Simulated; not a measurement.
**CH₄FGaO: one molecule under many settings**

Aim: run CH₄FGaO under a spread of inputs, and see what each costs and gives.

Method: the settings change from run to run; program: unnamed code, Gaussian basis.

## Step 1: The molecule

An earlier PBE0-D4 in a triple-zeta def2 set relaxation fixed the geometry.

SMILES `FC[O][GaH2]`, 8 atoms, charge 0, spin multiplicity 1.

Atoms are counted from 1 here; the program's logs count them from 0.

Bond lengths: F1–C2 1.482 Å, C2–O3 1.328 Å, C2–H5 1.097 Å, C2–H6 1.097 Å, O3–Ga4 1.870 Å, Ga4–H7 1.559 Å, Ga4–H8 1.558 Å. Angles: F1–C2–O3 105.9°, F1–C2–H5 103.3°, F1–C2–H6 103.3°, O3–C2–H5 115.2°, O3–C2–H6 115.2°, H5–C2–H6 112.1°, C2–O3–Ga4 103.9°, O3–Ga4–H7 114.3°, O3–Ga4–H8 114.3°, H7–Ga4–H8 129.7°.

Coordinates:

```xyz
8
CH4FGaO
F     0.1954    1.1022   -0.5826
C    -1.0699    0.3990   -0.2630
O    -0.7172   -0.7246    0.3500
Ga    1.1508   -0.6438    0.3973
H    -1.6101    1.1222    0.3605
H    -1.5411    0.2674   -1.2449
H     1.7362   -0.0944    1.7331
H     1.8558   -1.4280   -0.7503
```

## Step 2: BLYP/def2-mTZVP

This run has charge +1, multiplicity 2, coordinates scaled by 1.25, D3(BJ) dispersion, relativity set to scalar.

in.yaml

```yaml
crystal:
  periodic: [false, false, false]
  atoms:
    - {symbol: F, position_ang: [0.244308, 1.377709, -0.728191]}
    - {symbol: C, position_ang: [-1.337389, 0.498777, -0.328805]}
    - {symbol: O, position_ang: [-0.896508, -0.905712, 0.437461]}
    - {symbol: Ga, position_ang: [1.438558, -0.804796, 0.496613]}
    - {symbol: H, position_ang: [-2.012616, 1.402717, 0.450571]}
    - {symbol: H, position_ang: [-1.926344, 0.334279, -1.556153]}
    - {symbol: H, position_ang: [2.170289, -0.118036, 2.166398]}
    - {symbol: H, position_ang: [2.319715, -1.784951, -0.937882]}
basis:
  gaussian: {orbitals: def2-mTZVP}
total_charge: 1
magnetization: {spin_polarized: true, initial_magnetization: 1}
hamiltonian: {xc: {name: BLYP}, dispersion: d3bj, pseudopotentials: {relativity: scalar}}
```

On the command line:

```console
$ dft run in.yaml --threads 2 --pin off --events-out ev --progress --plain --max-ram 4352MiB
```

Output:

```text
Functional definition: BLYP
  name "BLYP"
  cite "Becke, Phys. Rev. A 38, 3098 (1988) doi:10.1103/PhysRevA.38.3098"
  cite "Lee, Yang & Parr, Phys. Rev. B 37, 785 (1988) doi:10.1103/PhysRevB.37.785"
  parameter beta = 0.0042
  parameter a = 0.04918
  parameter b = 0.132
  parameter c = 0.2533
  parameter d = 0.349
  exchange = b88_x(beta = beta)
  correlation = lyp_c(a = a, b = b, c = c, d = d)
1030 factors; their error is unknown
mean field evaluation 1: about -58594.6727 eV, gradient 9.7e1 eV
mean field evaluation 2: about -57767.8772 eV, gradient 2.5e2 eV
mean field evaluation 4: about -58467.8700 eV, gradient 1.8e2 eV
mean field evaluation 8: about -58635.3085 eV, gradient 4.9e1 eV
mean field evaluation 16: about -58646.6882 eV, gradient 6.6e-4 eV
mean field evaluation 32: about -58644.9667 eV, gradient 4.7e0 eV
mean field -58646.68822530 eV, -2155.2260401268 hartree, gradient 1.8e-5 eV, S^2 0.758308; 6 other end points of the search recorded, 0 dependent functions left out
reference -58646.68858609 eV, -2155.2260533855 hartree; 29, 28 occupied and 81, 82 virtual orbitals, 1030 factors
Total energy: -58646.98712273 eV, -2155.2370244047 hartree
Relativity: scalar
```

It took 6.5 s on 2 threads of Arm Neoverse V1, shared host.

⟨S²⟩ 0.758.

## Step 3: SVWN5/cc-pVTZ

This run has charge -1, multiplicity 2.

in.yaml

```yaml
crystal:
  periodic: [false, false, false]
  atoms:
    - {symbol: F, position_ang: [0.195446, 1.102167, -0.582553]}
    - {symbol: C, position_ang: [-1.069911, 0.399022, -0.263044]}
    - {symbol: O, position_ang: [-0.717207, -0.724570, 0.349969]}
    - {symbol: Ga, position_ang: [1.150846, -0.643837, 0.397290]}
    - {symbol: H, position_ang: [-1.610093, 1.122173, 0.360457]}
    - {symbol: H, position_ang: [-1.541075, 0.267423, -1.244923]}
    - {symbol: H, position_ang: [1.736231, -0.094429, 1.733119]}
    - {symbol: H, position_ang: [1.855772, -1.427960, -0.750305]}
basis:
  gaussian: {orbitals: cc-pVTZ}
total_charge: -1
magnetization: {spin_polarized: true, initial_magnetization: 1}
hamiltonian: {xc: {name: SVWN5}}
output: {forces: true}
```

The command is unchanged.

Output (excerpt; [...] marks lines left out):

```text
Functional definition: SVWN5
  name "SVWN5"
  cite "Dirac, Proc. Camb. Phil. Soc. 26, 376 (1930) doi:10.1017/S0305004100016108"
  cite "Slater, Phys. Rev. 81, 385 (1951) doi:10.1103/PhysRev.81.385"
  cite "Vosko, Wilk & Nusair, Can. J. Phys. 58, 1200 (1980) doi:10.1139/p80-159"
[...]
1080 factors; their error is unknown
[...]
mean field -58122.86860371 eV, -2135.9760240910 hartree, gradient 1.8e-5 eV, S^2 0.751061; 2 other end points of the search recorded, 0 dependent functions left out
[...]
reference -58122.86864551 eV, -2135.9760256270 hartree; 30, 29 occupied and 159, 160 virtual orbitals, 1080 factors
Total energy: -58122.86864551 eV, -2135.9760256270 hartree
Atom 0 at     0.195446     1.102167    -0.582553 Å, force    -0.500192     0.463611    -0.272351 eV/Å
Atom 1 at    -1.069911     0.399022    -0.263044 Å, force     0.587685    -0.564904     0.324659 eV/Å
Atom 2 at    -0.717207    -0.724570     0.349969 Å, force    -0.839165     0.386221    -0.244373 eV/Å
Atom 3 at     1.150846    -0.643837     0.397290 Å, force     1.221144    -1.027789     0.608582 eV/Å
Atom 4 at    -1.610093     1.122173     0.360457 Å, force    -0.286417     0.428219     0.260900 eV/Å
Atom 5 at    -1.541075     0.267423    -1.244923 Å, force    -0.252710     0.014405    -0.519948 eV/Å
Atom 6 at     1.736231    -0.094429     1.733119 Å, force     0.031000     0.190547    -0.002612 eV/Å
Atom 7 at     1.855772    -1.427960    -0.750305 Å, force     0.038656     0.109689    -0.154858 eV/Å
Dipole moment:    -0.598765     0.431557    -0.258095 e Å
```

Run time: 3.6 s. Hardware: 2 threads of Arm Neoverse V1, shared host.

Largest force 1.708 eV/Å, ⟨S²⟩ 0.751.

## Step 4: B97/aug-pcseg-2

Set apart from the defaults: multiplicity 3, coordinates scaled by 1.25.

in.yaml

```yaml
crystal:
  periodic: [false, false, false]
  atoms:
    - {symbol: F, position_ang: [0.244308, 1.377709, -0.728191]}
    - {symbol: C, position_ang: [-1.337389, 0.498777, -0.328805]}
    - {symbol: O, position_ang: [-0.896508, -0.905712, 0.437461]}
    - {symbol: Ga, position_ang: [1.438558, -0.804796, 0.496613]}
    - {symbol: H, position_ang: [-2.012616, 1.402717, 0.450571]}
    - {symbol: H, position_ang: [-1.926344, 0.334279, -1.556153]}
    - {symbol: H, position_ang: [2.170289, -0.118036, 2.166398]}
    - {symbol: H, position_ang: [2.319715, -1.784951, -0.937882]}
basis:
  gaussian: {orbitals: aug-pcseg-2}
magnetization: {spin_polarized: true, initial_magnetization: 2}
hamiltonian: {xc: {name: B97}}
output: {forces: true}
```

Launched as before.

Output (excerpt; [...] marks lines left out):

```text
Functional definition: B97
  name "B97"
  cite "Becke, J. Chem. Phys. 107, 8554 (1997) doi:10.1063/1.475007"
[...]
      + integral(e_c_pw_opposite_spin*poly(b97_u_opposite, cos0, cos1, cos2))
1307 factors; their error is unknown
[...]
mean field -58233.91319491 eV, -2140.0568375487 hartree, gradient 7.5e-6 eV, S^2 2.022716; 4 other end points of the search recorded, 0 dependent functions left out
[...]
reference -58233.91326907 eV, -2140.0568402742 hartree; 30, 28 occupied and 259, 261 virtual orbitals, 1307 factors
Total energy: -58233.91326907 eV, -2140.0568402742 hartree
Atom 0 at     0.244308     1.377709    -0.728191 Å, force    -3.004774    -1.910581     0.888477 eV/Å
Atom 1 at    -1.337389     0.498777    -0.328805 Å, force     0.048221    -1.257728     0.668688 eV/Å
Atom 2 at    -0.896508    -0.905712     0.437461 Å, force    -0.920815     5.643271    -3.034437 eV/Å
Atom 3 at     1.438558    -0.804796     0.496613 Å, force    -1.320184     0.145186    -0.145864 eV/Å
Atom 4 at    -2.012616     1.402717     0.450571 Å, force     2.550895    -3.046242    -2.432629 eV/Å
Atom 5 at    -1.926344     0.334279    -1.556153 Å, force     2.273279     0.404781     4.046391 eV/Å
Atom 6 at     2.170289    -0.118036     2.166398 Å, force     0.185700     0.023680     0.029872 eV/Å
Atom 7 at     2.319715    -1.784951    -0.937882 Å, force     0.187679    -0.002367    -0.020496 eV/Å
Dipole moment:    -0.236399    -0.031921     0.009302 e Å
```

Wall time 63 s (2 threads of Arm Neoverse V1, shared host); peak memory 1.2 GiB.

Largest force 6.473 eV/Å, dipole 1.15 D, ⟨S²⟩ 2.023.

## Step 5: PBE-QIDH/6-31G*

Options: atoms shaken by 0.15 Å.

in.yaml

```yaml
crystal:
  periodic: [false, false, false]
  atoms:
    - {symbol: F, position_ang: [0.238316, 1.212125, -0.609555]}
    - {symbol: C, position_ang: [-1.157368, 0.620874, -0.236185]}
    - {symbol: O, position_ang: [-0.625969, -0.722524, 0.596490]}
    - {symbol: Ga, position_ang: [0.769304, -0.441208, 0.180770]}
    - {symbol: H, position_ang: [-1.756968, 1.113268, 0.361157]}
    - {symbol: H, position_ang: [-1.353377, 0.264887, -1.491099]}
    - {symbol: H, position_ang: [1.669466, -0.440301, 1.781412]}
    - {symbol: H, position_ang: [1.876012, -1.384420, -0.661586]}
basis:
  gaussian: {orbitals: "6-31G*"}
hamiltonian: {xc: {name: PBE-QIDH}}
output: {forces: true}
```

Same command.

Output (excerpt; [...] marks lines left out):

```text
Functional definition: PBE-QIDH
  name "PBE-QIDH"
  cite "Brémond, Sancho-García, Pérez-Jiménez & Adamo, J. Chem. Phys. 141, 031101 (2014) doi:10.1063/1.4890314"
  cite "Perdew, Burke & Ernzerhof, Phys. Rev. Lett. 77, 3865 (1996) doi:10.1103/PhysRevLett.77.3865"
[...]
843 factors; integrals over basis functions are off by at most 7.7e-4 eV
[...]
mean field -58197.39185187 eV, -2138.7147029473 hartree, gradient 7.8e-6 eV, S^2 0.000000; 0 other end points of the search recorded, 0 dependent functions left out
12 core orbitals not correlated: weight in the atoms' cores, before any rotation towards them, 1.000 or more for the frozen orbitals, at most 0.000 for the correlated occupied ones
reference -58197.39186729 eV, -2138.7147035141 hartree; 17, 17 occupied and 59, 59 virtual orbitals, 843 factors
second order -23.14539569 eV of doubles, -0.00000000 eV of singles
[...]
Total energy: -58205.10699919 eV, -2138.9982293817 hartree
Atom 0 at     0.238316     1.212125    -0.609555 Å, force    -2.378840     1.293400     0.885499 eV/Å
Atom 1 at    -1.157368     0.620874    -0.236185 Å, force     5.194123    -8.672443    -6.648722 eV/Å
Atom 2 at    -0.625969    -0.722524     0.596490 Å, force   -20.122922     1.951183     1.476784 eV/Å
Atom 3 at     0.769304    -0.441208     0.180770 Å, force    22.401642    -0.942137    -1.442461 eV/Å
Atom 4 at    -1.756968     1.113268     0.361157 Å, force    -2.794404     3.377399     2.863741 eV/Å
Atom 5 at    -1.353377     0.264887    -1.491099 Å, force    -0.444366     1.320602     4.669943 eV/Å
Atom 6 at     1.669466    -0.440301     1.781412 Å, force    -0.697938     0.662779    -1.505477 eV/Å
Atom 7 at     1.876012    -1.384420    -0.661586 Å, force    -1.157296     1.009218    -0.299307 eV/Å
Dipole moment:    -0.948635     0.676534    -0.636538 e Å
```

Run time: 6 s. Hardware: 2 threads of Arm Neoverse V1, shared host.

Largest force 22.468 eV/Å, dipole 6.38 D.

## Step 6: PBE-QIDH/def2-mTZVPP

Set apart from the defaults: finite nuclei, high accuracy.

in.yaml

```yaml
crystal:
  periodic: [false, false, false]
  atoms:
    - {symbol: F, position_ang: [0.195446, 1.102167, -0.582553]}
    - {symbol: C, position_ang: [-1.069911, 0.399022, -0.263044]}
    - {symbol: O, position_ang: [-0.717207, -0.724570, 0.349969]}
    - {symbol: Ga, position_ang: [1.150846, -0.643837, 0.397290]}
    - {symbol: H, position_ang: [-1.610093, 1.122173, 0.360457]}
    - {symbol: H, position_ang: [-1.541075, 0.267423, -1.244923]}
    - {symbol: H, position_ang: [1.736231, -0.094429, 1.733119]}
    - {symbol: H, position_ang: [1.855772, -1.427960, -0.750305]}
basis:
  gaussian: {orbitals: def2-mTZVPP, nuclear_model: gaussian}
hamiltonian: {xc: {name: PBE-QIDH}}
accuracy: high
```

Launched as before.

Output (excerpt; [...] marks lines left out):

```text
Functional definition: PBE-QIDH
  name "PBE-QIDH"
  cite "Brémond, Sancho-García, Pérez-Jiménez & Adamo, J. Chem. Phys. 141, 031101 (2014) doi:10.1063/1.4890314"
  cite "Perdew, Burke & Ernzerhof, Phys. Rev. Lett. 77, 3865 (1996) doi:10.1103/PhysRevLett.77.3865"
[...]
2549 factors; integrals over basis functions are off by at most 4.3e-9 eV
[...]
mean field -58214.32103487 eV, -2139.3368389476 hartree, gradient 3.5e-8 eV, S^2 0.000000; 0 other end points of the search recorded, 0 dependent functions left out
12 core orbitals not correlated: weight in the atoms' cores, before any rotation towards them, 1.000 or more for the frozen orbitals, at most 0.000 for the correlated occupied ones
reference -58214.32103605 eV, -2139.3368389908 hartree; 17, 17 occupied and 94, 94 virtual orbitals, 2549 factors
second order -23.51669564 eV of doubles, -0.00000000 eV of singles
Total energy: -58222.15993459 eV, -2139.6249131989 hartree
```

Wall time 10 s (2 threads of Arm Neoverse V1, shared host); peak memory 0.51 GiB.

(Continued in part 2 of 2.)
